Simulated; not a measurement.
# Zn2SbO3: a trial structure relaxed, part 2 of 3

Where does this trial cell of Zn2SbO3 go when cell and atoms are let free?

DFT PBE, scalar-relativistic, plane waves, PAW. The steps go on from the part before.

## (3) A loose first relaxation

Input file input.yaml:

```yaml
crystal:
  lattice:
    - [4.59049612, 0.0, 0.0]
    - [-2.29524806, 3.97548626, 0.0]
    - [0.0, 0.0, 5.59887748]
  atoms:
    - { symbol: Zn, position: [0.66666667, 0.33333333, 0.77004528] }
    - { symbol: Zn, position: [0.33333333, 0.66666667, 0.22995472] }
    - { symbol: Sb, position: [0.0, 0.0, 0.5] }
    - { symbol: O, position: [0.5, 0.0, 0.0] }
    - { symbol: O, position: [0.5, 0.5, 0.0] }
    - { symbol: O, position: [0.0, 0.5, 0.0] }
basis:
  ecutwfc: 420
kpoints:
  mp_grid: { grid: [6, 6, 4] }
hamiltonian:
  xc: pbe
scf:
  occupations: { method: gaussian, width: 0.1 }
  lower_state_search: "off"
output:
  forces: true
  stress: true
  eigenvalues: true
relax:
  adjacent_minimum: "off"
  f_tol: 0.04
  max_steps: 70
  cell: { stress_tol: 0.4 }
```

Started as:

```
$ dft run input.yaml --threads 1 --pin off --max-ram 2560MiB --backend cpu --events-out ev --progress --plain --runs-dir out
```

Output:

```text
Warning: RAYON_NUM_THREADS=1 ignored (pool sized by the plan → 1); use --threads N
Engine: dft, x86_64-unknown-linux-gnu
Pseudopotentials: kind: paw
Pseudopotential: Zn, paw, valence charge 12, recommended cutoff 420 eV (normal), Zn.paw
Pseudopotential: Sb, paw, valence charge 15, recommended cutoff 420 eV (normal), Sb.paw
Pseudopotential: O, paw, valence charge 6, recommended cutoff 420 eV (normal), O.paw
Functional definition: PBE
  parameter kappa = 0.804
  parameter beta = 0.06672455060314922
  exchange = pbe_x(kappa = kappa, mu = beta*pi^2/3)
  correlation = pbe_c(beta = beta)
Crystal: 6 atoms, lattice volume = 102.176 Å³
Basis set: ecut = 420 eV, 2017 PW (Γ), exchange–correlation on 64×64×80 points (8 copies of the dense FFT grid, shifted against one another)
Bands: 35, of which v1, the nominal top of the filled ones, is band 29 counted from 1 (28 counted from 0)
Symmetry: 12 space group operations
Space group: P-3m1 (ITA 164), of the structure as read, at distance tolerance 4.7e-5 Å
k-points: 24 of 144
Non-local potential: Zn, projectors of the file, l = 0: 2, l = 1: 2, l = 2: 3, l = 3: 1
Non-local potential: Sb, projectors of the file, l = 0: 2, l = 1: 2, l = 2: 2, l = 3: 2
Non-local potential: O, projectors of the file, l = 0: 2, l = 1: 2, l = 2: 1
PAW form: soft (Blöchl's): semilocal exchange-correlation on the pseudo side does not see the compensation charge
PAW one-centre angular grid: Zn, 590 points (default); XC on 64 Gauss nodes
PAW one-centre angular grid: Sb, 590 points (default); XC on 64 Gauss nodes
PAW one-centre angular grid: O, 110 points (default); XC on 64 Gauss nodes
Initial density: superposition of atomic densities (neutral atoms: chi_scale 0, normalization atom), corrected by the library's trained network
Initial wavefunctions: pseudopotential atomic-orbital guess
Functional: x = pbe(κ = 0.804, μ = 0.2195149727645171), c = pbe(β = 0.06672455060314922)
SCF iter   1: F=—  HF=-14814.954180 eV  |F-HF|=—  |Δ(HF+E_count)|=         —  Δρ=1.59e-2  dr2=5.08e-1  ethr=1.77e-3  ⟨swp⟩=7.2  Hψ=3916  notcnv=0
preconditioner: auto → LDOS  [metal: Δε(μ)=0.021 eV  Ē_g=9.790 eV  σ=0.100 eV  W_gap=0.12  n_scr=22 (ndim 8)  ℏωp=25.2 eV  f_vac=0.066  D(μ)=6.46/eV (n_scr^D=72)  β→1.0]
SCF iter   2: F=—  HF=-14814.915330 eV  |F-HF|=—  |Δ(HF+E_count)|=   3.88e-2  Δρ=5.14e-3  dr2=1.98e-2  ethr=8.91e-4  ⟨swp⟩=2.0  Hψ=1138  notcnv=0  defer=17
SCF iter   3: F=—  HF=-14814.920958 eV  |F-HF|=—  |Δ(HF+E_count)|=   5.63e-3  Δρ=3.87e-3  dr2=1.35e-2  ethr=3.47e-5  ⟨swp⟩=2.0  Hψ=1385  notcnv=0  defer=17
SCF iter   4: F=—  HF=-14814.918357 eV  |F-HF|=—  |Δ(HF+E_count)|=   2.60e-3  Δρ=1.66e-3  dr2=2.28e-3  ethr=2.36e-5  ⟨swp⟩=2.0  Hψ=1251  notcnv=0  defer=17
SCF iter   5: F=—  HF=-14814.917973 eV  |F-HF|=—  |Δ(HF+E_count)|=   3.84e-4  Δρ=2.68e-4  dr2=6.27e-5  ethr=4.00e-6  ⟨swp⟩=2.0  Hψ=1294  notcnv=0  defer=17
SCF iter   6: F=—  HF=-14814.918043 eV  |F-HF|=—  |Δ(HF+E_count)|=   6.92e-5  Δρ=5.17e-5  dr2=1.54e-6  ethr=1.10e-7  ⟨swp⟩=2.0  Hψ=1290  notcnv=0  defer=17
SCF iter   7: F=—  HF=-14814.918044 eV  |F-HF|=—  |Δ(HF+E_count)|=   1.41e-6  Δρ=1.18e-5  dr2=1.37e-7  ethr=2.71e-9  ⟨swp⟩=2.0  Hψ=1304  notcnv=0  defer=17
SCF iter   8: F=-14814.918044 eV  HF=-14814.918044 eV  |F-HF|=6.80e-9  |Δ(HF+E_count)|=   9.12e-8  Δρ=3.54e-6  dr2=7.79e-9  ethr=1.75e-10  ⟨swp⟩=7.2  Hψ=3305  notcnv=0
SCF 1 converged in 8 iterations: F = -14814.918044 eV  dr2 = 7.79e-9
relax step   1: F+E_penalty+E_count = -14814.91804406 eV  Δ(F+E_penalty+E_count) = +0.000e0 eV  max|allowed force component| = 2.274e0 eV/Å  Δτ_max = 0.0000 Å  P = +5.573 GPa  Ω = 102.176 Å³  (8 SCF iters, dr2 threshold 1.00e-7 eV, accepted)
Crystal: 6 atoms, lattice volume = 99.854 Å³
Basis set: ecut = 420 eV, 1955 PW (Γ), exchange–correlation on 64×64×80 points (8 copies of the dense FFT grid, shifted against one another)
Initial density: handed on by an earlier stage of this run
Initial wavefunctions: those handed on with the density
iter 1 solved again at ethr=1.61e-4 eV; its pass at ethr=3.10e-3 eV (dr2=9.18e-2 eV) is discarded
SCF iter   1: F=—  HF=-14815.148267 eV  |F-HF|=—  |Δ(HF+E_count)|=         —  Δρ=1.08e-2  dr2=9.25e-2  ethr=1.61e-4  ⟨swp⟩=1.4  Hψ=4767  notcnv=0
preconditioner: auto → LDOS  [metal: Δε(μ)=0.014 eV  Ē_g=9.800 eV  σ=0.100 eV  W_gap=0.08  n_scr=22 (ndim 8)  ℏωp=25.5 eV  f_vac=0.047  D(μ)=5.49/eV (n_scr^D=58)  β→1.0]
SCF iter   2: F=—  HF=-14815.135131 eV  |F-HF|=—  |Δ(HF+E_count)|=   1.31e-2  Δρ=3.11e-3  dr2=8.38e-3  ethr=1.61e-4  ⟨swp⟩=2.7  Hψ=1483  notcnv=0
SCF iter   3: F=—  HF=-14815.134276 eV  |F-HF|=—  |Δ(HF+E_count)|=   8.55e-4  Δρ=8.65e-4  dr2=1.28e-3  ethr=1.47e-5  ⟨swp⟩=2.0  Hψ=1370  notcnv=0
SCF iter   4: F=—  HF=-14815.134307 eV  |F-HF|=—  |Δ(HF+E_count)|=   3.09e-5  Δρ=4.05e-4  dr2=1.56e-4  ethr=2.25e-6  ⟨swp⟩=2.3  Hψ=1331  notcnv=0
SCF iter   5: F=—  HF=-14815.134316 eV  |F-HF|=—  |Δ(HF+E_count)|=   8.59e-6  Δρ=1.93e-4  dr2=2.10e-5  ethr=2.73e-7  ⟨swp⟩=2.1  Hψ=1274  notcnv=0
SCF iter   6: F=—  HF=-14815.134311 eV  |F-HF|=—  |Δ(HF+E_count)|=   4.38e-6  Δρ=2.97e-5  dr2=6.36e-7  ethr=3.68e-8  ⟨swp⟩=2.0  Hψ=1297  notcnv=0
SCF iter   7: F=-14815.134312 eV  HF=-14815.134312 eV  |F-HF|=5.71e-8  |Δ(HF+E_count)|=   9.21e-7  Δρ=8.06e-6  dr2=5.70e-8  ethr=1.05e-9  ⟨swp⟩=6.9  Hψ=4138  notcnv=0
SCF 2 converged in 7 iterations: F = -14815.134312 eV  dr2 = 5.70e-8
relax step   2: F+E_penalty+E_count = -14815.13431236 eV  Δ(F+E_penalty+E_count) = -2.163e-1 eV  max|allowed force component| = 1.533e0 eV/Å  Δτ_max = 0.0816 Å  P = +4.142 GPa  Ω = 99.854 Å³  energy of the carried Pulay correction = +6.013e-3 eV  (7 SCF iters, dr2 threshold 6.00e-7 eV, accepted)
Crystal: 6 atoms, lattice volume = 100.210 Å³
iter 1 solved again at ethr=2.46e-4 eV; its pass at ethr=3.10e-3 eV (dr2=1.40e-1 eV) is discarded
SCF iter   1: F=—  HF=-14815.374141 eV  |F-HF|=—  |Δ(HF+E_count)|=         —  Δρ=1.27e-2  dr2=1.38e-1  ethr=2.46e-4  ⟨swp⟩=2.4  Hψ=5689  notcnv=0
preconditioner: auto → LDOS  [metal: Δε(μ)=0.042 eV  Ē_g=9.662 eV  σ=0.100 eV  W_gap=0.23  n_scr=22 (ndim 8)  ℏωp=25.4 eV  f_vac=0.038  D(μ)=5.73/eV (n_scr^D=58)  β→1.0]
SCF iter   2: F=—  HF=-14815.354132 eV  |F-HF|=—  |Δ(HF+E_count)|=   2.00e-2  Δρ=3.06e-3  dr2=4.60e-3  ethr=2.43e-4  ⟨swp⟩=3.3  Hψ=1490  notcnv=0
SCF iter   3: F=—  HF=-14815.354115 eV  |F-HF|=—  |Δ(HF+E_count)|=   1.71e-5  Δρ=6.88e-4  dr2=3.23e-4  ethr=8.06e-6  ⟨swp⟩=2.1  Hψ=1450  notcnv=0
SCF iter   4: F=—  HF=-14815.354173 eV  |F-HF|=—  |Δ(HF+E_count)|=   5.79e-5  Δρ=2.98e-4  dr2=5.29e-5  ethr=5.67e-7  ⟨swp⟩=2.8  Hψ=1793  notcnv=0
SCF iter   5: F=—  HF=-14815.354168 eV  |F-HF|=—  |Δ(HF+E_count)|=   4.33e-6  Δρ=1.53e-4  dr2=2.22e-5  ethr=9.28e-8  ⟨swp⟩=3.8  Hψ=1823  notcnv=0
SCF iter   6: F=—  HF=-14815.354163 eV  |F-HF|=—  |Δ(HF+E_count)|=   5.15e-6  Δρ=5.02e-5  dr2=3.85e-6  ethr=3.89e-8  ⟨swp⟩=2.4  Hψ=1380  notcnv=0
SCF iter   7: F=-14815.354163 eV  HF=-14815.354163 eV  |F-HF|=9.51e-8  |Δ(HF+E_count)|=   6.17e-8  Δρ=1.54e-5  dr2=2.75e-7  ethr=1.05e-9  ⟨swp⟩=6.9  Hψ=4946  notcnv=0
SCF 3 converged in 7 iterations: F = -14815.354163 eV  dr2 = 2.75e-7
relax step   3: F+E_penalty+E_count = -14815.35416303 eV  Δ(F+E_penalty+E_count) = -2.199e-1 eV  max|allowed force component| = 4.061e-1 eV/Å  Δτ_max = 0.0990 Å  P = +0.055 GPa  Ω = 100.210 Å³  energy of the carried Pulay correction = +5.081e-3 eV  (7 SCF iters, dr2 threshold 6.00e-7 eV, accepted)
[... from here on, the SCF cycles and remarks between the steps are left out ...]
relax step   4: F+E_penalty+E_count = -14815.47131491 eV  Δ(F+E_penalty+E_count) = -1.172e-1 eV  max|allowed force component| = 1.268e-1 eV/Å  Δτ_max = 0.0775 Å  P = +0.104 GPa  Ω = 96.938 Å³  energy of the carried Pulay correction = +1.376e-2 eV  (7 SCF iters, dr2 threshold 6.00e-7 eV, accepted)
relax step   5: F+E_penalty+E_count = -14815.59313797 eV  Δ(F+E_penalty+E_count) = -1.218e-1 eV  max|allowed force component| = 1.430e-1 eV/Å  Δτ_max = 0.0565 Å  P = -0.217 GPa  Ω = 95.014 Å³  energy of the carried Pulay correction = +1.900e-2 eV  (8 SCF iters, dr2 threshold 6.00e-7 eV, accepted)
relax step   6: F+E_penalty+E_count = -14815.86328362 eV  Δ(F+E_penalty+E_count) = -2.701e-1 eV  max|allowed force component| = 3.311e-1 eV/Å  Δτ_max = 0.0392 Å  P = -0.614 GPa  Ω = 93.288 Å³  energy of the carried Pulay correction = +2.378e-2 eV  (9 SCF iters, dr2 threshold 6.00e-7 eV, accepted)
relax step   7: F+E_penalty+E_count = -14816.33854718 eV  Δ(F+E_penalty+E_count) = -4.753e-1 eV  max|allowed force component| = 1.459e-1 eV/Å  Δτ_max = 0.0284 Å  P = -0.660 GPa  Ω = 90.988 Å³  energy of the carried Pulay correction = +3.029e-2 eV  (8 SCF iters, dr2 threshold 6.00e-7 eV, accepted)
relax step   8: F+E_penalty+E_count = -14816.99118010 eV  Δ(F+E_penalty+E_count) = -6.526e-1 eV  max|allowed force component| = 2.576e-1 eV/Å  Δτ_max = 0.0347 Å  P = -0.506 GPa  Ω = 87.816 Å³  energy of the carried Pulay correction = +3.953e-2 eV  (9 SCF iters, dr2 threshold 6.00e-7 eV, accepted)
relax step   9: F+E_penalty+E_count = -14817.83106821 eV  Δ(F+E_penalty+E_count) = -8.399e-1 eV  max|allowed force component| = 8.978e-1 eV/Å  Δτ_max = 0.0444 Å  P = -0.098 GPa  Ω = 83.851 Å³  energy of the carried Pulay correction = +5.153e-2 eV  (8 SCF iters, dr2 threshold 6.00e-7 eV, accepted)
relax step  10: F+E_penalty+E_count = -14818.62150924 eV  Δ(F+E_penalty+E_count) = -7.904e-1 eV  max|allowed force component| = 1.732e0 eV/Å  Δτ_max = 0.0545 Å  P = +2.150 GPa  Ω = 79.218 Å³  energy of the carried Pulay correction = +6.621e-2 eV  (10 SCF iters, dr2 threshold 6.00e-7 eV, accepted)
relax step  11: F+E_penalty+E_count = -14819.02450366 eV  Δ(F+E_penalty+E_count) = -4.030e-1 eV  max|allowed force component| = 1.770e0 eV/Å  Δτ_max = 0.1145 Å  P = +1.735 GPa  Ω = 76.868 Å³  energy of the carried Pulay correction = +7.395e-2 eV  (7 SCF iters, dr2 threshold 6.00e-7 eV, accepted)
relax step  12: F+E_penalty+E_count = -14819.47467946 eV  Δ(F+E_penalty+E_count) = -4.502e-1 eV  max|allowed force component| = 1.671e0 eV/Å  Δτ_max = 0.1950 Å  P = +2.090 GPa  Ω = 73.599 Å³  energy of the carried Pulay correction = +8.506e-2 eV  (8 SCF iters, dr2 threshold 6.00e-7 eV, accepted)
relax step  13: F+E_penalty+E_count = -14819.74093479 eV  Δ(F+E_penalty+E_count) = -2.663e-1 eV  max|allowed force component| = 1.336e0 eV/Å  Δτ_max = 0.2000 Å  P = +4.658 GPa  Ω = 71.054 Å³  energy of the carried Pulay correction = +9.400e-2 eV  (7 SCF iters, dr2 threshold 6.00e-7 eV, accepted)
relax step  14: F+E_penalty+E_count = -14819.91579396 eV  Δ(F+E_penalty+E_count) = -1.749e-1 eV  max|allowed force component| = 5.749e-1 eV/Å  Δτ_max = 0.1950 Å  P = -4.090 GPa  Ω = 73.500 Å³  energy of the carried Pulay correction = +8.540e-2 eV  (8 SCF iters, dr2 threshold 6.00e-7 eV, accepted)
relax step  15: F+E_penalty+E_count = -14820.03997621 eV  Δ(F+E_penalty+E_count) = -1.242e-1 eV  max|allowed force component| = 2.110e-1 eV/Å  Δτ_max = 0.2000 Å  P = -1.127 GPa  Ω = 71.650 Å³  energy of the carried Pulay correction = +9.189e-2 eV  (7 SCF iters, dr2 threshold 6.00e-7 eV, accepted)
relax step  16: F+E_penalty+E_count = -14820.05379547 eV  Δ(F+E_penalty+E_count) = -1.382e-2 eV  max|allowed force component| = 1.613e-2 eV/Å  Δτ_max = 0.0849 Å  P = -0.045 GPa  Ω = 71.151 Å³  energy of the carried Pulay correction = +9.366e-2 eV  (6 SCF iters, dr2 threshold 6.00e-7 eV, accepted)
relax step  17: F+E_penalty+E_count = -14820.42363285 eV  Δ(F+E_penalty+E_count) = -3.698e-1 eV  max|allowed force component| = 1.632e-2 eV/Å  Δτ_max = 0.0000 Å  P = +5.593 GPa  Ω = 71.151 Å³  stress off target by 8.36e0 GPa  SCF on the basis re-selected at this cell (its energy is not comparable with the rows above)  (8 SCF iters)
relax step  18: F+E_penalty+E_count = -14820.50191256 eV  Δ(F+E_penalty+E_count) = -7.828e-2 eV  max|allowed force component| = 1.574e-3 eV/Å  Δτ_max = 0.0060 Å  P = +1.650 GPa  Ω = 73.274 Å³  energy of the carried Pulay correction = -8.854e-3 eV  (6 SCF iters, dr2 threshold 6.00e-7 eV, accepted)
relax step  19: F+E_penalty+E_count = -14820.50801026 eV  Δ(F+E_penalty+E_count) = -6.098e-3 eV  max|allowed force component| = 1.919e-4 eV/Å  Δτ_max = 0.0006 Å  P = -0.240 GPa  Ω = 74.447 Å³  energy of the carried Pulay correction = -1.364e-2 eV  (6 SCF iters, dr2 threshold 6.00e-7 eV, accepted)
iter 1 solved again at ethr=2.23e-7 eV; its pass at ethr=3.10e-3 eV (dr2=1.27e-4 eV) is discarded
SCF iter   1: F=—  HF=-14820.524570 eV  |F-HF|=—  |Δ(HF+E_count)|=         —  Δρ=7.95e-4  dr2=4.74e-5  ethr=2.23e-7  ⟨swp⟩=2.7  Hψ=5727  notcnv=0
preconditioner: auto → Resta (q_TF=auto, 2.610 Å⁻¹)  ε∞=5.5  [insulator: Δε(μ)=0.109 eV  Ē_g=15.255 eV  σ=0.100 eV  W_gap=0.56  n_scr=26 (ndim 8)  ℏωp=32.5 eV  f_vac=0.000  D(μ)=3.06/eV (n_scr^D=32)  ε∞_Penn≈5.5]
SCF iter   2: F=—  HF=-14820.525757 eV  |F-HF|=—  |Δ(HF+E_count)|=   1.19e-3  Δρ=4.08e-4  dr2=1.39e-5  ethr=8.31e-8  ⟨swp⟩=2.3  Hψ=1283  notcnv=0
SCF iter   3: F=—  HF=-14820.526167 eV  |F-HF|=—  |Δ(HF+E_count)|=   4.10e-4  Δρ=7.84e-5  dr2=6.90e-7  ethr=2.45e-8  ⟨swp⟩=2.0  Hψ=1368  notcnv=0
SCF iter   4: F=—  HF=-14820.526177 eV  |F-HF|=—  |Δ(HF+E_count)|=   1.02e-5  Δρ=2.07e-5  dr2=1.70e-7  ethr=1.21e-9  ⟨swp⟩=2.0  Hψ=1332  notcnv=0
SCF iter   5: F=—  HF=-14820.526178 eV  |F-HF|=—  |Δ(HF+E_count)|=   3.50e-7  Δρ=3.69e-6  dr2=7.33e-9  ethr=2.98e-10  ⟨swp⟩=2.0  Hψ=1251  notcnv=0
SCF iter   6: F=-14820.526178 eV  HF=-14820.526178 eV  |F-HF|=1.41e-9  |Δ(HF+E_count)|=   6.34e-9  Δρ=1.05e-6  dr2=4.96e-10  ethr=6.74e-12  ⟨swp⟩=4.2  Hψ=2935  notcnv=0
SCF 20 converged in 6 iterations: F = -14820.526178 eV  dr2 = 4.96e-10
relax step  20: F+E_penalty+E_count = -14820.52617759 eV  Δ(F+E_penalty+E_count) = -1.817e-2 eV  max|allowed force component| = 1.871e-4 eV/Å  Δτ_max = 0.0000 Å  P = +0.062 GPa  Ω = 74.447 Å³  stress off target by 9.48e-2 GPa  SCF on the basis re-selected at this cell (its energy is not comparable with the rows above)  (6 SCF iters)
basis re-selected at this cell: Δ(F+E_penalty+E_count) = -1.817e-2 eV, ΔP = +0.302 GPa vs the last step (what re-selecting the basis moved, of the pressure what is left beyond the Pulay correction that the steps carried, after the strain that the cell walked since its last selection, with what the two solves' SCF thresholds leave and, on support functions, any second-order correction that the steps lacked; it is no measure of the basis error at this ecutwfc). This SCF's stress stands 9.48e-2 GPa from its target on what of the cell is left free (relax.cell.stress_tol is 4.00e-1 GPa) and its largest allowed force component is 1.87e-4 eV/Å (relax.f_tol is 4.00e-2 eV/Å): within both
SCF converged after 6 iterations
Free energy (F): -14820.526178 eV
Harris-Foulkes:  -14820.526178 eV  (|F-HF|=1.41e-9)
Internal energy: -14820.510790 eV  (E = F + TS)
E sigma→0 (E₀):  -14820.518484 eV
Entropy (-TS):   -0.015388 eV (-2.565 meV/atom)
Fermi energy:    10.317052 eV
--- Per-component energies (eV) ---
  E_band       = -4.570923
  E_kinetic    = 988.085617
  E_local      = -5346.069387  (includes V_loc(G=0)·N_el)
  E_nonlocal   = 1744.987836
  E_hartree    = 2246.939765
  E_xc         = -630.680038
  E_vxc        = -478.387029  (∫ρ·V_xc dr)
  E_paw        = -8711.971099  (= ΣΔE_a)
  E_vpaw       = -1407.074332  (= ΣTr[D̂ρ^β])
  E_aug_tail   = 0.005991  (compensation charges beyond the density's cutoff)
  E_ewald      = -5111.809474
  E_smearing   = -0.015388  (= −TS)
  E_closure    = 0.000000  (closes the sum)
  Σ components = -14820.526178   (vs F -14820.526178, Δ=0.00e0)
--- Forces (eV/Å), atoms counted from 1 ---
  atom   1  Zn    -0.00000000     0.00000000    -0.00018712
  atom   2  Zn    -0.00000000    -0.00000000     0.00018712
  atom   3  Sb     0.00000000    -0.00000000     0.00000000
  atom   4  O      0.00000000    -0.00000000     0.00000000
  atom   5  O      0.00000000     0.00000000    -0.00000000
  atom   6  O     -0.00000000    -0.00000000     0.00000000
  max |Σ_I F_I| component: 2.31e-17 eV/Å
--- Stress (GPa, compression-positive) ---
        0.094842      -0.000000      -0.000000
       -0.000000       0.094842      -0.000000
       -0.000000       0.000000      -0.004505
  P = ⅓ Tr σ = 0.0617 GPa (0.617 kbar)
--- Band table (eV; the first three rows and the last of 24) ---
  k-point 0: bands = ["-20.6064", "-20.3650", "-20.3650", "-20.2834", "-20.2834", "-8.1156", "-6.8072", "-6.8072", "-1.0023", "2.6934", "3.8334", "3.8334", "4.6881", "4.6881", "4.7033", "5.0763", "5.0763", "5.2430", "5.2430", "5.6338", "5.6338", "5.7585", "8.4270", "9.0503", "9.0860", "9.0860", "10.0361", "10.0361", "11.6445", "11.6445", "12.5576", "15.9018", "15.9018", "17.7059", "18.8862"]
  k-point 1: bands = ["-20.3987", "-20.3581", "-20.3581", "-20.3505", "-20.3505", "-7.6533", "-6.5727", "-6.5727", "0.0039", "3.5878", "4.1330", "4.1330", "4.3739", "4.3739", "4.6368", "4.6368", "4.6860", "5.3307", "5.3307", "5.7875", "6.2393", "6.6343", "6.6343", "8.2651", "8.2651", "9.2735", "9.6650", "9.6650", "11.1008", "11.4299", "11.4299", "15.2331", "16.1969", "17.8044", "17.8044"]
  k-point 2: bands = ["-20.4168", "-20.4168", "-20.3512", "-20.3512", "-20.1879", "-7.1087", "-6.3172", "-6.3172", "1.5566", "3.9095", "3.9095", "4.1428", "4.1428", "4.9056", "4.9056", "5.0268", "5.0735", "5.2576", "5.4783", "5.4783", "5.4828", "6.0716", "6.9815", "6.9815", "7.8912", "7.8912", "9.5111", "10.2631", "10.2631", "10.3708", "10.3708", "13.6747", "18.5795", "18.9263", "19.1059"]
  k-point 23: bands = ["-20.4170", "-20.4170", "-20.3511", "-20.3511", "-20.1877", "-6.7230", "-6.7230", "-6.3354", "2.4678", "3.7047", "3.7047", "4.1094", "4.1543", "4.2367", "4.2367", "4.3608", "5.1207", "5.1667", "5.1667", "5.5340", "5.9955", "5.9955", "7.3762", "7.8401", "7.8401", "8.6357", "8.6357", "9.1845", "10.1985", "11.8072", "11.8072", "15.7117", "15.7117", "17.4733", "17.4733"]
--- Relaxed structure (18 steps of the walk, 18 accepted, 2 SCFs on fresh bases) ---
  F+E_penalty+E_count = -14820.52617759 eV   max|allowed force component| = 1.871e-4 eV/Å   (the final SCF, on the basis selected at the relaxed cell)
  cell:  # Å, volume = 74.4468 Å³
    - [5.541416991811027, -1.4656092518846612e-33, -1.4924875906640435e-16]
    - [-2.7707084959055135, 4.799007887871094, 7.462437953320219e-17]
    - [-1.820338137271527e-16, 1.2301457269639367e-32, 2.7994556693598636]
  atoms:
    - { symbol: Zn, position: [0.6666666666666666, 0.3333333333333333, 0.5000177578590992] }
    - { symbol: Zn, position: [0.3333333333333333, 0.6666666666666666, 0.49998224214090076] }
    - { symbol: Sb, position: [0.0, 4.693123086252747e-35, 0.5] }
    - { symbol: O, position: [0.5, -8.528363457814125e-35, 0.0] }
    - { symbol: O, position: [0.5, 0.5, 1.5407439555097887e-33] }
    - { symbol: O, position: [4.378328860849198e-34, 0.5, 0.0] }
```

Wall time 5.3 min (1 thread of Intel Xeon at 2.50GHz (Skylake/Cascade Lake), shared host); peak memory 0.45 GiB.

The steps of the relaxation:

| step | E - E(step 1) (eV/cell) | largest force component (eV/Å) | pressure (GPa) | volume (Å³) |
| --- | --- | --- | --- | --- |
| 1 | 0.0000 | 2.2741 | 5.57 | 102.18 |
| 2 | -0.2163 | 1.5326 | 4.14 | 99.85 |
| 3 | -0.4361 | 0.4061 | 0.06 | 100.21 |
| 4 | -0.5533 | 0.1268 | 0.10 | 96.94 |
| 5 | -0.6751 | 0.1430 | -0.22 | 95.01 |
| 6 | -0.9452 | 0.3311 | -0.61 | 93.29 |
| 7 | -1.4205 | 0.1459 | -0.66 | 90.99 |
| 8 | -2.0731 | 0.2576 | -0.51 | 87.82 |
| 9 | -2.9130 | 0.8978 | -0.10 | 83.85 |
| 10 | -3.7035 | 1.7318 | 2.15 | 79.22 |
| 11 | -4.1065 | 1.7697 | 1.73 | 76.87 |
| 12 | -4.5566 | 1.6710 | 2.09 | 73.60 |
| 13 | -4.8229 | 1.3356 | 4.66 | 71.05 |
| 14 | -4.9978 | 0.5749 | -4.09 | 73.50 |
| 15 | -5.1219 | 0.2110 | -1.13 | 71.65 |
| 16 | -5.1358 | 0.0161 | -0.04 | 71.15 |
| 17 | -5.5056 | 0.0163 | 5.59 | 71.15 |
| 18 | -5.5839 | 0.0016 | 1.65 | 73.27 |
| 19 | -5.5900 | 0.0002 | -0.24 | 74.45 |
| 20 | -5.6081 | 0.0002 | 0.06 | 74.45 |

Step 1 is the start. Steps 17, 20 each repeat the geometry before them on a plane-wave basis chosen anew, so the energy can jump there without any move.

|  | before | after | change |
| --- | --- | --- | --- |
| a (Å) | 4.590 | 5.541 | +20.7 % |
| b (Å) | 4.590 | 5.541 | +20.7 % |
| c (Å) | 5.599 | 2.799 | -50.0 % |
| volume (Å³/atom) | 17.03 | 12.41 | -27.1 % |
| shortest distance (Å) | 1.848 | 2.126 | +15.0 % |
| space group (0.01 Å) | P-3m1 | P6/mmm | changed |

(Continued in part 3 of 3.)
